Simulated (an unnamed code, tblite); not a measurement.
# [MnF6]2-: spin-state energies by level

Is the quartet the ground state of [MnF6]2-? Other spin states are computed and compared level by level.

The runs use the unnamed code, Gaussian basis; as each input shows.

Plan: doublet, relaxed (GFN1-xTB, GFN2-xTB, PBE0-D4/def2-TZVPD, PBE-D4/def2-TZVPD, r2SCAN-D4/def2-TZVPD, PBE-QIDH/def2-TZVPD, HF/def2-TZVPD, B97M-V/def2-TZVPD, ωB97M-V/def2-TZVPD, BHLYP-D4/def2-TZVPD, PBE+10HF/def2-SVPD, PBE+15HF/def2-SVPD, PBE+40HF/def2-SVPD, HF/STO-3G, MP2/def2-TZVPD); the quartet's energies come from earlier runs.

1 further run of the same task is left out (for a known fault of the program).

## Step 1: The geometry

The geometry is that of the quartet, from an earlier relaxation (PBE-D4/def2-SVPD).

7 atoms, charge -2, spin multiplicity 4.

Atoms are counted from 1 here; the program's logs count them from 0.

Bond lengths: Mn1–F2 1.859 Å, Mn1–F3 1.859 Å, Mn1–F4 1.859 Å, Mn1–F5 1.859 Å, Mn1–F6 1.859 Å, Mn1–F7 1.859 Å. Angles: F2–Mn1–F3 180.0°, F2–Mn1–F4 90.0°, F2–Mn1–F5 90.0°, F2–Mn1–F6 90.0°, F2–Mn1–F7 90.0°, F3–Mn1–F4 90.0°, F3–Mn1–F5 90.0°, F3–Mn1–F6 90.0°, F3–Mn1–F7 90.0°, F4–Mn1–F5 180.0°, F4–Mn1–F6 90.0°, F4–Mn1–F7 90.0°, F5–Mn1–F6 90.0°, F5–Mn1–F7 90.0°, F6–Mn1–F7 180.0°.

Formally the metal is d3. No spin-orbit coupling is included. The ion is computed in the gas phase, without counter-ions or solvent.

## Step 2: Relaxing the doublet

Contents of in.yaml:

```yaml
crystal:
  periodic: [false, false, false]
  atoms:
    - {symbol: Mn, position_ang: [0.000004, -0.000000, -0.000005]}
    - {symbol: F, position_ang: [-0.017714, -0.009400, 1.858966]}
    - {symbol: F, position_ang: [0.017702, 0.009359, -1.858972]}
    - {symbol: F, position_ang: [1.858981, 0.005318, 0.017739]}
    - {symbol: F, position_ang: [-1.858981, -0.005282, -0.017727]}
    - {symbol: F, position_ang: [-0.005385, 1.859047, 0.009328]}
    - {symbol: F, position_ang: [0.005393, -1.859042, -0.009339]}
basis:
  gaussian: {orbitals: def2-SVPD}
total_charge: -2
magnetization: {spin_polarized: true, initial_magnetization: 1}
hamiltonian: {xc: pbe, dispersion: d4}
scf: {lower_state_search: "off"}
output: {orbitals: {seedname: orbitals}}
relax: {f_tol: 0.02, max_steps: 100}
```

Started as:

```bash
> dft run in.yaml --threads 4 --pin off --events-out ev --progress --plain --max-ram 8704MiB
```

Output, cut to the lines that bear on the results:

```text
Functional definition: PBE
  name "PBE"
  cite "Perdew, Burke & Ernzerhof, Phys. Rev. Lett. 77, 3865 (1996) doi:10.1103/PhysRevLett.77.3865"
  parent pbe
[...]
1525 factors; their error is unknown
[...]
mean field -47590.37574094 eV, -1748.9140505642 hartree, gradient 8.4e-6 eV, S^2 1.755308; 0 other end points of the search recorded, 0 dependent functions left out
[...]
reference -47590.37579295 eV, -1748.9140524755 hartree; 41, 40 occupied and 131, 132 virtual orbitals, 1525 factors
relax step   1: F+E_penalty+E_count = -47590.54939710 eV  Δ(F+E_penalty+E_count) = +0.000e0 eV  max|allowed force component| = 5.502e-2 eV/Å  Δτ_max = 0.0000 Å  (111 SCF iters, accepted)
[...]
relax step   2: F+E_penalty+E_count = -47590.54970907 eV  Δ(F+E_penalty+E_count) = -3.120e-4 eV  max|allowed force component| = 2.923e-2 eV/Å  Δτ_max = 0.0015 Å  (21 SCF iters, accepted)
[...]
relax step   3: F+E_penalty+E_count = -47590.54982313 eV  Δ(F+E_penalty+E_count) = -1.141e-4 eV  max|allowed force component| = 3.956e-4 eV/Å  Δτ_max = 0.0017 Å  (17 SCF iters, accepted)
Total energy: -47590.54987510 eV, -1748.9204498768 hartree
Atom 0 at    -0.000000    -0.000000    -0.000001 Å, force    -0.000006     0.000009     0.000000 eV/Å
Atom 1 at    -0.017676    -0.009365     1.855784 Å, force     0.000001    -0.000004    -0.000280 eV/Å
Atom 2 at     0.017677     0.009366    -1.855786 Å, force    -0.000004    -0.000001     0.000274 eV/Å
Atom 3 at     1.856355     0.005292     0.017707 Å, force     0.000396     0.000002     0.000006 eV/Å
Atom 4 at    -1.856356    -0.005293    -0.017711 Å, force    -0.000385    -0.000000    -0.000002 eV/Å
Atom 5 at    -0.005381     1.856417     0.009317 Å, force    -0.000002     0.000384    -0.000000 eV/Å
Atom 6 at     0.005382    -1.856416    -0.009320 Å, force     0.000000    -0.000391     0.000002 eV/Å
Dipole moment:     0.000001    -0.000001    -0.000000 e Å
Checks for a lower state left out: stability, starts, cluster_reference, orbital_swaps, neighbouring_geometries, increment
```

It took 7.5 s on 4 threads of Intel Xeon 6975P-C, shared host.

The steps of the relaxation:

```
step  energy from step 1 (eV)  largest force component (eV/Å)
   1                   0.0000                          0.0550
   2                  -0.0003                          0.0292
   3                  -0.0004                          0.0004
```

Close pairs (by a distance rule), those that changed most:

```
  bond  before (Å)  after (Å)  change (Å)
Mn1–F2       1.859      1.856      -0.003
Mn1–F3       1.859      1.856      -0.003
Mn1–F6       1.859      1.856      -0.003
Mn1–F5       1.859      1.856      -0.003
Mn1–F7       1.859      1.856      -0.003
Mn1–F4       1.859      1.856      -0.003
```

## Step 3: Doublet, first pass, PBE0-D4/def2-SVP

start.molden holds the orbitals of an earlier run on this state, given as this run's starting guess.

Contents of in.yaml:

```yaml
crystal:
  periodic: [false, false, false]
  atoms:
    - {symbol: Mn, position_ang: [-0.000000, -0.000000, -0.000001]}
    - {symbol: F, position_ang: [-0.017676, -0.009365, 1.855784]}
    - {symbol: F, position_ang: [0.017677, 0.009366, -1.855786]}
    - {symbol: F, position_ang: [1.856355, 0.005292, 0.017707]}
    - {symbol: F, position_ang: [-1.856356, -0.005293, -0.017711]}
    - {symbol: F, position_ang: [-0.005381, 1.856417, 0.009317]}
    - {symbol: F, position_ang: [0.005382, -1.856416, -0.009320]}
basis:
  gaussian: {orbitals: def2-SVP, initial_orbitals: start.molden}
total_charge: -2
magnetization: {spin_polarized: true, initial_magnetization: 1}
hamiltonian: {xc: pbe0, dispersion: d4}
output: {orbitals: {seedname: orbitals}}
```

Same command.

Output, cut to the lines that bear on the results:

```text
Functional definition: PBE0
  name "PBE0"
  cite "Adamo & Barone, J. Chem. Phys. 110, 6158 (1999) doi:10.1063/1.478522"
  cite "Perdew, Burke & Ernzerhof, Phys. Rev. Lett. 77, 3865 (1996) doi:10.1103/PhysRevLett.77.3865"
  parent pbe
[...]
1121 factors; integrals over basis functions are off by at most 3.5e-4 eV
[...]
mean field -47585.06890680 eV, -1748.7190280068 hartree, gradient 2.0e-6 eV, S^2 1.760651; 7 other end points of the search recorded, 0 dependent functions left out
reference -47585.06896865 eV, -1748.7190302796 hartree; 41, 40 occupied and 74, 75 virtual orbitals, 1121 factors
Total energy: -47585.21439825 eV, -1748.7243747190 hartree
```

It took 22 s on 4 threads of Intel Xeon 6975P-C, shared host.

From the report: HOMO 1.74 eV, LUMO 6.78 eV (over both spins); ⟨S²⟩ 1.761 (pure: 0.75). Doubts: spin contamination, highest occupied level lies above zero.

## Step 4: Doublet, GFN1-xTB

Tight binding, by tblite at 300 K electronic temperature and without a spin-polarisation term:

```python
tblite.interface.Calculator('GFN1-xTB', numbers, positions, charge=-2, uhf=1).singlepoint()
```

Energy -913.1040 eV.

## Step 5: Doublet, GFN2-xTB

Tight binding, by tblite at 300 K electronic temperature and without a spin-polarisation term:

```python
tblite.interface.Calculator('GFN2-xTB', numbers, positions, charge=-2, uhf=1).singlepoint()
```

Energy -869.5171 eV.

## Step 6: Doublet, PBE0-D4/def2-TZVPD

in.yaml: that of step 3 with these lines changed.

```diff
@@ -11,3 +11,3 @@
 basis:
-  gaussian: {orbitals: def2-SVP, initial_orbitals: start.molden}
+  gaussian: {orbitals: def2-TZVPD, initial_orbitals: start.molden}
 total_charge: -2
@@ -15,2 +15,3 @@
 hamiltonian: {xc: pbe0, dispersion: d4}
+scf: {omitted_lower_state_checks: [starts]}
 output: {orbitals: {seedname: orbitals}}
```

Same command.

Output, cut to the lines that bear on the results:

```text
Functional definition: PBE0
  name "PBE0"
  cite "Adamo & Barone, J. Chem. Phys. 110, 6158 (1999) doi:10.1063/1.478522"
  cite "Perdew, Burke & Ernzerhof, Phys. Rev. Lett. 77, 3865 (1996) doi:10.1103/PhysRevLett.77.3865"
  parent pbe
[...]
1724 factors; their error is unknown
[...]
mean field -47611.65778182 eV, -1749.6961511410 hartree, gradient 8.4e-6 eV, S^2 1.760120; 0 other end points of the search recorded, 0 dependent functions left out
reference -47611.65782058 eV, -1749.6961525656 hartree; 41, 40 occupied and 247, 248 virtual orbitals, 1724 factors
Total energy: -47611.80325019 eV, -1749.7014970051 hartree
Checks for a lower state left out: starts
```

Run time: 27 s. Hardware: 4 threads of Intel Xeon 6975P-C, shared host; peak memory 2 GiB.

Report: HOMO 0.47 eV, LUMO 5.65 eV (over both spins); ⟨S²⟩ 1.760 (pure: 0.75). Doubts: spin contamination, highest occupied level lies above zero.

## Step 7: Doublet, PBE-D4/def2-TZVPD

in.yaml: that of step 6 with these lines changed.

```diff
@@ -14,3 +14,3 @@
 magnetization: {spin_polarized: true, initial_magnetization: 1}
-hamiltonian: {xc: pbe0, dispersion: d4}
+hamiltonian: {xc: pbe, dispersion: d4}
 scf: {omitted_lower_state_checks: [starts]}
```

Same command.

Output:

```text
Functional definition: PBE
  name "PBE"
  cite "Perdew, Burke & Ernzerhof, Phys. Rev. Lett. 77, 3865 (1996) doi:10.1103/PhysRevLett.77.3865"
  parent pbe
  parameter kappa = 0.804
  parameter beta = 0.06672455060314922
  exchange = pbe_x(kappa = kappa, mu = beta*pi^2/3)
  correlation = pbe_c(beta = beta)
these checks for a lower state are left out or cut short: starts
1636 factors; their error is unknown
mean field evaluation 1: about -47612.7646 eV, gradient 1.1e1 eV
mean field evaluation 2: about -47613.2085 eV, gradient 7.7e-1 eV
mean field evaluation 4: about -47613.1875 eV, gradient 7.5e-2 eV
mean field evaluation 8: about -47613.1876 eV, gradient 1.8e-5 eV
mean field evaluation 16: about -47613.1876 eV, gradient 4.2e-6 eV
mean field -47613.18755283 eV, -1749.7523691889 hartree, gradient 4.2e-6 eV, S^2 1.755136; 0 other end points of the search recorded, 0 dependent functions left out
reference -47613.18759826 eV, -1749.7523708583 hartree; 41, 40 occupied and 247, 248 virtual orbitals, 1636 factors
Total energy: -47613.36147080 eV, -1749.7587605565 hartree
Checks for a lower state left out: starts
```

Run time: 13 s. Hardware: 4 threads of Intel Xeon 6975P-C, shared host; peak memory 1.1 GiB.

Report: HOMO 3.72 eV, LUMO 4.67 eV (over both spins); ⟨S²⟩ 1.755 (pure: 0.75). Doubts: spin contamination, highest occupied level lies above zero.

## Step 8: Doublet, r2SCAN-D4/def2-TZVPD

in.yaml: that of step 7 with these lines changed.

```diff
@@ -14,3 +14,3 @@
 magnetization: {spin_polarized: true, initial_magnetization: 1}
-hamiltonian: {xc: pbe, dispersion: d4}
+hamiltonian: {xc: r2scan, dispersion: d4}
 scf: {omitted_lower_state_checks: [starts]}
```

The command is unchanged.

Output, cut to the lines that bear on the results:

```text
Functional definition: r2SCAN
  name "r2SCAN"
  cite "Furness, Kaplan, Ning, Perdew & Sun, J. Phys. Chem. Lett. 11, 8208 (2020) doi:10.1021/acs.jpclett.0c02405"
  cite "Furness, Kaplan, Ning, Perdew & Sun, J. Phys. Chem. Lett. 11, 9248 (2020) doi:10.1021/acs.jpclett.0c03077"
  parent r2scan
[...]
1636 factors; their error is unknown
[...]
mean field -47627.42802354 eV, -1750.2756968348 hartree, gradient 2.0e-6 eV, S^2 1.763017; 0 other end points of the search recorded, 0 dependent functions left out
reference -47627.42804915 eV, -1750.2756977759 hartree; 41, 40 occupied and 247, 248 virtual orbitals, 1636 factors
Total energy: -47627.47015956 eV, -1750.2772453051 hartree
Checks for a lower state left out: starts
```

Wall time 26 s (4 threads of Intel Xeon 6975P-C, shared host); peak memory 1.2 GiB.

HOMO 2.97 eV, LUMO 4.74 eV (over both spins); ⟨S²⟩ 1.763 (pure: 0.75). Doubts: spin contamination, highest occupied level lies above zero.

## Step 9: Doublet, PBE-QIDH/def2-TZVPD

in.yaml: that of step 8 with these lines changed.

```diff
@@ -14,4 +14,3 @@
 magnetization: {spin_polarized: true, initial_magnetization: 1}
-hamiltonian: {xc: r2scan, dispersion: d4}
+hamiltonian: {xc: {name: PBE-QIDH}}
 scf: {omitted_lower_state_checks: [starts]}
-output: {orbitals: {seedname: orbitals}}
```

Launched as before.

Output, cut to the lines that bear on the results:

```text
Functional definition: PBE-QIDH
  name "PBE-QIDH"
  cite "Brémond, Sancho-García, Pérez-Jiménez & Adamo, J. Chem. Phys. 141, 031101 (2014) doi:10.1063/1.4890314"
  cite "Perdew, Burke & Ernzerhof, Phys. Rev. Lett. 77, 3865 (1996) doi:10.1103/PhysRevLett.77.3865"
[...]
1978 factors; integrals over basis functions are off by at most 7.1e-4 eV
[...]
mean field -47583.50239578 eV, -1748.6614597887 hartree, gradient 2.7e-6 eV, S^2 1.769224; 0 other end points of the search recorded, 0 dependent functions left out
11 core orbitals not correlated: weight in the atoms' cores, before any rotation towards them, 1.000 or more for the frozen orbitals, at most 0.000 for the correlated occupied ones
reference -47583.50241320 eV, -1748.6614604286 hartree; 30, 29 occupied and 247, 248 virtual orbitals, 1978 factors
second order -64.30027788 eV of doubles, -0.00000000 eV of singles
Total energy: -47604.93583915 eV, -1749.4491243045 hartree
Checks for a lower state left out: starts
```

It took 27 s on 4 threads of Intel Xeon 6975P-C, shared host; peak memory 1.5 GiB.

Report: ⟨S²⟩ 1.769 (pure: 0.75). Doubts: spin contamination.

## Step 10: Doublet, HF/def2-TZVPD

in.yaml: that of step 9 with these lines changed.

```diff
@@ -14,3 +14,4 @@
 magnetization: {spin_polarized: true, initial_magnetization: 1}
-hamiltonian: {xc: {name: PBE-QIDH}}
+hamiltonian: {xc: hf}
 scf: {omitted_lower_state_checks: [starts]}
+output: {orbitals: {seedname: orbitals}}
```

Same command.

Output:

```text
Functional definition: HF
  name "HF"
  cite "Fock, Z. Phys. 61, 126 (1930) doi:10.1007/BF01340294"
  parent pbe
  exchange = exact_x
  correlation = 0
these checks for a lower state are left out or cut short: starts
2008 factors; their error is unknown
mean field evaluation 1: about -47525.2226 eV, gradient 3.2e1 eV
mean field evaluation 2: about -47528.2611 eV, gradient 3.9e0 eV
mean field evaluation 4: about -47528.4189 eV, gradient 3.7e-3 eV
mean field evaluation 8: about -47529.2945 eV, gradient 2.0e-5 eV
mean field -47529.29448192 eV, -1746.6693556977 hartree, gradient 6.4e-6 eV, S^2 1.769925; 0 other end points of the search recorded, 0 dependent functions left out
reference -47529.29448192 eV, -1746.6693556977 hartree; 41, 40 occupied and 247, 248 virtual orbitals, 2008 factors
Total energy: -47529.29448192 eV, -1746.6693556977 hartree
Checks for a lower state left out: starts
```

It took 28 s on 4 threads of Intel Xeon 6975P-C, shared host; peak memory 1.9 GiB.

Report: HOMO -5.34 eV, LUMO 8.05 eV (over both spins); ⟨S²⟩ 1.770 (pure: 0.75). Doubts: spin contamination.

## Step 11: Doublet, B97M-V/def2-TZVPD

in.yaml: that of step 10 with these lines changed.

```diff
@@ -14,3 +14,3 @@
 magnetization: {spin_polarized: true, initial_magnetization: 1}
-hamiltonian: {xc: hf}
+hamiltonian: {xc: {name: B97M-V}}
 scf: {omitted_lower_state_checks: [starts]}
```

Launched as before.

Output, cut to the lines that bear on the results:

```text
Functional definition: B97M-V
  name "B97M-V"
  cite "Mardirossian & Head-Gordon, J. Chem. Phys. 142, 074111 (2015) doi:10.1063/1.4907719"
  cite "Becke, J. Chem. Phys. 107, 8554 (1997) doi:10.1063/1.475007"
  cite "Vydrov & Van Voorhis, J. Chem. Phys. 133, 244103 (2010) doi:10.1063/1.3521275"
  # Of w^i u^j: cxij and so on, Table III.
[...]
  gx(w, u) = cx00 + cx01*u + cx02*u^2 + (cx10 + cx11*u)*w
  gss(w, u) = css00 + css02*u^2 + css10*w + (css32*w^3 + css42*w^4)*u^2
  gos(w, u) = cos00 + cos01*u + cos03*u^3 + cos10*w + cos32*w^3*u^2
[...]
      + integral(e_c_pw_mod_opposite_spin*gos(b97_w_opposite, b97_u_opposite)) + vv10(b, c)
[...]
1636 factors; their error is unknown
[...]
mean field -47620.74979496 eV, -1750.0302764612 hartree, gradient 3.5e-6 eV, S^2 1.767039; 0 other end points of the search recorded, 0 dependent functions left out
reference -47620.74986651 eV, -1750.0302790905 hartree; 41, 40 occupied and 247, 248 virtual orbitals, 1636 factors
Total energy: -47620.74986651 eV, -1750.0302790905 hartree
Checks for a lower state left out: starts
```

It took 42 s on 4 threads of Intel Xeon 6975P-C, shared host; peak memory 1.5 GiB.

From the report: HOMO 2.61 eV, LUMO 4.35 eV (over both spins); ⟨S²⟩ 1.767 (pure: 0.75). Doubts: spin contamination, highest occupied level lies above zero.

## Step 12: Doublet, ωB97M-V/def2-TZVPD

in.yaml: that of step 11 with these lines changed.

```diff
@@ -14,3 +14,3 @@
 magnetization: {spin_polarized: true, initial_magnetization: 1}
-hamiltonian: {xc: {name: B97M-V}}
+hamiltonian: {xc: {name: wB97M-V}}
 scf: {omitted_lower_state_checks: [starts]}
```

The command is unchanged.

Output, cut to the lines that bear on the results:

```text
Functional definition: wB97M-V
  name "wB97M-V"
  cite "Mardirossian & Head-Gordon, J. Chem. Phys. 144, 214110 (2016) doi:10.1063/1.4952647"
  cite "Becke, J. Chem. Phys. 107, 8554 (1997) doi:10.1063/1.475007"
  cite "Vydrov & Van Voorhis, J. Chem. Phys. 133, 244103 (2010) doi:10.1063/1.3521275"
  # Of w^i u^j: cxij and so on, Table III.
[...]
  gx(w, u) = 1 - cx + cx01*u + cx10*w
  gss(w, u) = css00 + css04*u^4 + css10*w + css20*w^2 + css43*w^4*u^3
  gos(w, u) = cos00 + cos10*w + (cos20 + cos21*u)*w^2 + (cos60 + cos61*u)*w^6
[...]
      + integral(e_c_pw_mod_opposite_spin*gos(b97_w_opposite, b97_u_opposite)) + vv10(b, c)
[...]
1648 factors; their error is unknown
392 factors; integrals over basis functions are off by at most 2.0e-5 eV
[...]
mean field -47627.27527299 eV, -1750.2700833558 hartree, gradient 5.2e-6 eV, S^2 1.758825; 0 other end points of the search recorded, 0 dependent functions left out
reference -47627.27533011 eV, -1750.2700854550 hartree; 41, 40 occupied and 247, 248 virtual orbitals, 1648 factors
Total energy: -47627.27533011 eV, -1750.2700854550 hartree
Checks for a lower state left out: starts
```

Wall time 69 s (4 threads of Intel Xeon 6975P-C, shared host); peak memory 2.5 GiB.

From the report: HOMO -2.33 eV, LUMO 7.49 eV (over both spins); ⟨S²⟩ 1.759 (pure: 0.75). Doubts: spin contamination.

## Step 13: Doublet, BHLYP-D4/def2-TZVPD

in.yaml: that of step 12 with these lines changed.

```diff
@@ -14,3 +14,3 @@
 magnetization: {spin_polarized: true, initial_magnetization: 1}
-hamiltonian: {xc: {name: wB97M-V}}
+hamiltonian: {xc: {name: BHLYP}, dispersion: d4}
 scf: {omitted_lower_state_checks: [starts]}
```

Same command.

Output:

```text
Functional definition: BHLYP
  name "BHLYP"
  cite "Becke, J. Chem. Phys. 98, 1372 (1993) doi:10.1063/1.464304"
  cite "Becke, Phys. Rev. A 38, 3098 (1988) doi:10.1103/PhysRevA.38.3098"
  cite "Lee, Yang & Parr, Phys. Rev. B 37, 785 (1988) doi:10.1103/PhysRevB.37.785"
  parameter a = 0.5
  exchange = (1 - a)*b88_x + a*exact_x
  correlation = lyp_c
these checks for a lower state are left out or cut short: starts
1890 factors; their error is unknown
mean field evaluation 1: about -47624.4191 eV, gradient 9.2e0 eV
mean field evaluation 2: about -47624.7550 eV, gradient 6.1e-1 eV
mean field evaluation 4: about -47625.1884 eV, gradient 1.7e-1 eV
mean field evaluation 8: about -47625.1885 eV, gradient 1.3e-5 eV
mean field -47625.18851410 eV, -1750.1933963811 hartree, gradient 2.5e-6 eV, S^2 1.764377; 0 other end points of the search recorded, 0 dependent functions left out
reference -47625.18869830 eV, -1750.1934031503 hartree; 41, 40 occupied and 247, 248 virtual orbitals, 1890 factors
Total energy: -47625.39524093 eV, -1750.2009934518 hartree
Checks for a lower state left out: starts
```

It took 34 s on 4 threads of Intel Xeon 6975P-C, shared host; peak memory 2.1 GiB.

From the report: HOMO -1.97 eV, LUMO 6.79 eV (over both spins); ⟨S²⟩ 1.764 (pure: 0.75). Doubts: spin contamination.

## Step 14: Doublet, PBE+10HF/def2-SVPD

in.yaml: that of step 13 with these lines changed.

```diff
@@ -11,6 +11,6 @@
 basis:
-  gaussian: {orbitals: def2-TZVPD, initial_orbitals: start.molden}
+  gaussian: {orbitals: def2-SVPD, initial_orbitals: start.molden}
 total_charge: -2
 magnetization: {spin_polarized: true, initial_magnetization: 1}
-hamiltonian: {xc: {name: BHLYP}, dispersion: d4}
+hamiltonian: {xc: {text: "exchange = 0.90*pbe_x + 0.10*exact_x\ncorrelation = pbe_c"}}
 scf: {omitted_lower_state_checks: [starts]}
```

The command is unchanged.

Output:

```text
Functional definition: unnamed
  exchange = 0.90*pbe_x + 0.10*exact_x
  correlation = pbe_c
these checks for a lower state are left out or cut short: starts
1549 factors; their error is unknown
mean field evaluation 1: about -47589.1886 eV, gradient 9.5e0 eV
mean field evaluation 2: about -47589.5621 eV, gradient 4.1e-1 eV
mean field evaluation 4: about -47589.6356 eV, gradient 8.0e-2 eV
mean field evaluation 8: about -47589.6356 eV, gradient 5.9e-6 eV
mean field -47589.63563151 eV, -1748.8868520442 hartree, gradient 5.5e-6 eV, S^2 1.757183; 0 other end points of the search recorded, 0 dependent functions left out
reference -47589.63568119 eV, -1748.8868538702 hartree; 41, 40 occupied and 131, 132 virtual orbitals, 1549 factors
Total energy: -47589.63568119 eV, -1748.8868538702 hartree
Checks for a lower state left out: starts
```

Run time: 14 s. Hardware: 4 threads of Intel Xeon 6975P-C, shared host; peak memory 1.1 GiB.

Report: HOMO 2.20 eV, LUMO 4.80 eV (over both spins); ⟨S²⟩ 1.757 (pure: 0.75). Doubts: spin contamination, highest occupied level lies above zero.

## Step 15: Doublet, PBE+15HF/def2-SVPD

in.yaml: that of step 14 with these lines changed.

```diff
@@ -14,3 +14,3 @@
 magnetization: {spin_polarized: true, initial_magnetization: 1}
-hamiltonian: {xc: {text: "exchange = 0.90*pbe_x + 0.10*exact_x\ncorrelation = pbe_c"}}
+hamiltonian: {xc: {text: "exchange = 0.85*pbe_x + 0.15*exact_x\ncorrelation = pbe_c"}}
 scf: {omitted_lower_state_checks: [starts]}
```

Same command.

Output:

```text
Functional definition: unnamed
  exchange = 0.85*pbe_x + 0.15*exact_x
  correlation = pbe_c
these checks for a lower state are left out or cut short: starts
1590 factors; their error is unknown
mean field evaluation 1: about -47588.8922 eV, gradient 9.0e0 eV
mean field evaluation 2: about -47589.1778 eV, gradient 2.2e-1 eV
mean field evaluation 4: about -47589.3157 eV, gradient 2.4e-4 eV
mean field evaluation 8: about -47589.3157 eV, gradient 1.0e-5 eV
mean field -47589.31565127 eV, -1748.8750929873 hartree, gradient 3.0e-6 eV, S^2 1.758300; 0 other end points of the search recorded, 0 dependent functions left out
reference -47589.31569919 eV, -1748.8750947484 hartree; 41, 40 occupied and 131, 132 virtual orbitals, 1590 factors
Total energy: -47589.31569919 eV, -1748.8750947484 hartree
Checks for a lower state left out: starts
```

It took 12 s on 4 threads of Intel Xeon 6975P-C, shared host; peak memory 1.1 GiB.

Report: HOMO 1.54 eV, LUMO 4.97 eV (over both spins); ⟨S²⟩ 1.758 (pure: 0.75). Doubts: spin contamination, highest occupied level lies above zero.

(Part 1 of 2 ends here.)
